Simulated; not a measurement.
# C₂H₇BOS: single points with varied inputs, part 2 of 2

Gaussian basis; the settings change from run to run. The steps go on from the part before.

### 9 r2SCAN/def2-TZVPP

Options: unrestricted orbitals, high accuracy.

Input file in.yaml:

```yaml
crystal:
  periodic: [false, false, false]
  atoms:
    - {symbol: C, position_ang: [-0.949501, -0.441709, 1.266850]}
    - {symbol: C, position_ang: [0.093623, 0.403479, 0.546131]}
    - {symbol: B, position_ang: [0.410794, -0.041070, -0.925680]}
    - {symbol: O, position_ang: [-0.234286, -1.114868, -1.451515]}
    - {symbol: S, position_ang: [1.627219, 0.838350, -1.970788]}
    - {symbol: H, position_ang: [-1.904938, -0.426288, 0.738430]}
    - {symbol: H, position_ang: [-1.123220, -0.081577, 2.283597]}
    - {symbol: H, position_ang: [-0.637302, -1.486120, 1.330340]}
    - {symbol: H, position_ang: [-0.217603, 1.455767, 0.524861]}
    - {symbol: H, position_ang: [1.035102, 0.408679, 1.110341]}
    - {symbol: H, position_ang: [0.006012, -1.333424, -2.355258]}
    - {symbol: H, position_ang: [1.970901, 1.763778, -1.063210]}
basis:
  gaussian: {orbitals: def2-TZVPP}
magnetization: {spin_polarized: true, initial_magnetization: 0}
hamiltonian: {xc: {name: r2SCAN}}
accuracy: high
output: {forces: true}
```

Launch:

```sh
> dft run in.yaml --threads 4 --pin off --events-out ev --progress --plain --max-ram 10444MiB
```

Standard output:

```text
Functional definition: r2SCAN
  name "r2SCAN"
  cite "Furness, Kaplan, Ning, Perdew & Sun, J. Phys. Chem. Lett. 11, 8208 (2020) doi:10.1021/acs.jpclett.0c02405"
  cite "Furness, Kaplan, Ning, Perdew & Sun, J. Phys. Chem. Lett. 11, 9248 (2020) doi:10.1021/acs.jpclett.0c03077"
  parent r2scan
  parameter k0 = 0.174
  parameter k1 = 0.065
  parameter a1 = 4.9479
  exchange = r2scan_x(k0 = k0, k1 = k1, a1 = a1)
  correlation = r2scan_c
4713 factors; integrals over basis functions are off by at most 3.2e-8 eV
mean field evaluation 1: about -15734.0754 eV, gradient 5.8e1 eV
mean field evaluation 2: about -15704.9016 eV, gradient 9.8e1 eV
mean field evaluation 4: about -15748.0743 eV, gradient 7.7e0 eV
mean field evaluation 8: about -15748.3044 eV, gradient 5.9e-1 eV
mean field evaluation 16: about -15748.3057 eV, gradient 2.9e-4 eV
mean field -15748.30565990 eV, -578.7395584165 hartree, gradient 8.3e-8 eV, S^2 0.000000; 0 other end points of the search recorded, 0 dependent functions left out
the calculation of the forces begins
reference -15748.30566305 eV, -578.7395585321 hartree; 24, 24 occupied and 240, 240 virtual orbitals, 4713 factors
Total energy: -15748.30566305 eV, -578.7395585321 hartree
Atom 0 at    -0.949501    -0.441709     1.266850 Å, force    -0.108126    -0.085184     0.079024 eV/Å
Atom 1 at     0.093623     0.403479     0.546131 Å, force     0.080787     0.061375    -0.063148 eV/Å
Atom 2 at     0.410794    -0.041070    -0.925680 Å, force     0.052150     0.120157     0.101587 eV/Å
Atom 3 at    -0.234286    -1.114868    -1.451515 Å, force    -0.118860    -0.158104    -0.026306 eV/Å
Atom 4 at     1.627219     0.838350    -1.970788 Å, force     0.062525     0.033803    -0.073674 eV/Å
Atom 5 at    -1.904938    -0.426288     0.738430 Å, force     0.015390    -0.002105     0.007125 eV/Å
Atom 6 at    -1.123220    -0.081577     2.283597 Å, force    -0.003471    -0.011785    -0.013665 eV/Å
Atom 7 at    -0.637302    -1.486120     1.330340 Å, force    -0.005808     0.015774    -0.002792 eV/Å
Atom 8 at    -0.217603     1.455767     0.524861 Å, force     0.009895     0.003951     0.011987 eV/Å
Atom 9 at     1.035102     0.408679     1.110341 Å, force    -0.002835     0.014642     0.005864 eV/Å
Atom 10 at     0.006012    -1.333424    -2.355258 Å, force     0.013547    -0.002494    -0.033627 eV/Å
Atom 11 at     1.970901     1.763778    -1.063210 Å, force     0.004807     0.009969     0.007626 eV/Å
Dipole moment:     0.027147     0.043184     0.019001 e Å
```

Run time: 36 s. Hardware: 4 threads of Arm Neoverse V1, shared host; peak memory 2.2 GiB.

Largest force 0.200 eV/Å, dipole 0.26 D, ⟨S²⟩ 0.000.

### 10 B97M-V/def2-TZVPP

in.yaml, as its differences from that of step 9:

```diff
@@ -17,5 +17,2 @@
   gaussian: {orbitals: def2-TZVPP}
-magnetization: {spin_polarized: true, initial_magnetization: 0}
-hamiltonian: {xc: {name: r2SCAN}}
-accuracy: high
-output: {forces: true}
+hamiltonian: {xc: {name: B97M-V}}
```

The command is unchanged.

Standard output:

```text
Functional definition: B97M-V
  name "B97M-V"
  cite "Mardirossian & Head-Gordon, J. Chem. Phys. 142, 074111 (2015) doi:10.1063/1.4907719"
  cite "Becke, J. Chem. Phys. 107, 8554 (1997) doi:10.1063/1.475007"
  cite "Vydrov & Van Voorhis, J. Chem. Phys. 133, 244103 (2010) doi:10.1063/1.3521275"
  # Of w^i u^j: cxij and so on, Table III.
  parameter cx00 = 1.000
  parameter cx01 = 1.308
  parameter cx02 = 1.901
  parameter cx10 = 0.416
  parameter cx11 = 3.070
  parameter css00 = 1.000
  parameter css02 = -1.855
  parameter css10 = -5.668
  parameter css32 = -20.497
  parameter css42 = -20.364
  parameter cos00 = 1.000
  parameter cos01 = 1.573
  parameter cos03 = -6.298
  parameter cos10 = 2.535
  parameter cos32 = -6.427
  parameter b = 6.0
  parameter c = 0.01
  gx(w, u) = cx00 + cx01*u + cx02*u^2 + (cx10 + cx11*u)*w
  gss(w, u) = css00 + css02*u^2 + css10*w + (css32*w^3 + css42*w^4)*u^2
  gos(w, u) = cos00 + cos01*u + cos03*u^3 + cos10*w + cos32*w^3*u^2
  exchange = spin_sum(e_x_unif_s*gx(b97_w, b97_u_x))
  correlation = spin_sum(e_c_pw_mod_same_spin*gss(b97_w, b97_u_same))
      + integral(e_c_pw_mod_opposite_spin*gos(b97_w_opposite, b97_u_opposite)) + vv10(b, c)
1377 factors; their error is unknown
mean field evaluation 1: about -15736.0681 eV, gradient 7.7e1 eV
mean field evaluation 2: about -15709.3345 eV, gradient 1.3e2 eV
mean field evaluation 4: about -15748.7439 eV, gradient 1.0e1 eV
mean field evaluation 8: about -15748.9616 eV, gradient 3.7e-1 eV
mean field evaluation 16: about -15748.9332 eV, gradient 6.5e-4 eV
mean field -15748.93321802 eV, -578.7626207521 hartree, gradient 2.5e-5 eV, S^2 0.000000; 0 other end points of the search recorded, 0 dependent functions left out
reference -15748.93327932 eV, -578.7626230047 hartree; 24, 24 occupied and 240, 240 virtual orbitals, 1377 factors
Total energy: -15748.93327932 eV, -578.7626230047 hartree
```

It took 11 s on 4 threads of Arm Neoverse V1, shared host; peak memory 0.43 GiB.

### 11 All runs side by side

```csv
level,charge,multiplicity,geometry,functions,energy (eV),time
PBEsol/aug-pcseg-2,0,3,shaken,395,-15693.819,52 s
RPBE/def2-TZVPP,0,1,relaxed,264,-15750.906,16 s
B97/6-31G*,0,1,shaken,93,-15745.150,1.8 s
wB97M-V/6-31++G**,0,1,shaken,141,-15745.966,6 s
RPA/cc-pVTZ,0,1,relaxed,252,-15731.490,3.8 s
PBEsol/def2-mTZVP,0,1,relaxed,124,-15731.322,1 s
wB97/def2-TZVP,0,1,scaled,203,-15750.142,5.5 s
r2SCAN/def2-TZVPP,0,1,relaxed,264,-15748.306,36 s
B97M-V/def2-TZVPP,0,1,relaxed,264,-15748.933,11 s
```

### 12 What came out

What follows sums up all 2 parts.

```
                                         quantity                     value
                                             runs                         9
                                         quickest    PBEsol/def2-mTZVP, 1 s
                                          slowest  PBEsol/aug-pcseg-2, 52 s
spread of total energies, same state and geometry                   19.6 eV
```

PBEsol/aug-pcseg-2 took 52 times as long as PBEsol/def2-mTZVP. The jobs differ in tasks and options as well as level. The totals spread over 20 eV; they can't be compared across methods or bases. Some of these runs are scalar-relativistic and others not, which shifts the totals of all-electron atoms past neon by eV; core potentials, where a basis has them, take the core out of the total altogether. At the PBE0-D4/def2-TZVP geometry and in the same state, runs without warnings or point charges leave forces up to 0.20 eV/Å (r2SCAN/def2-TZVPP), against 5.4 eV/Å where the atoms were moved.
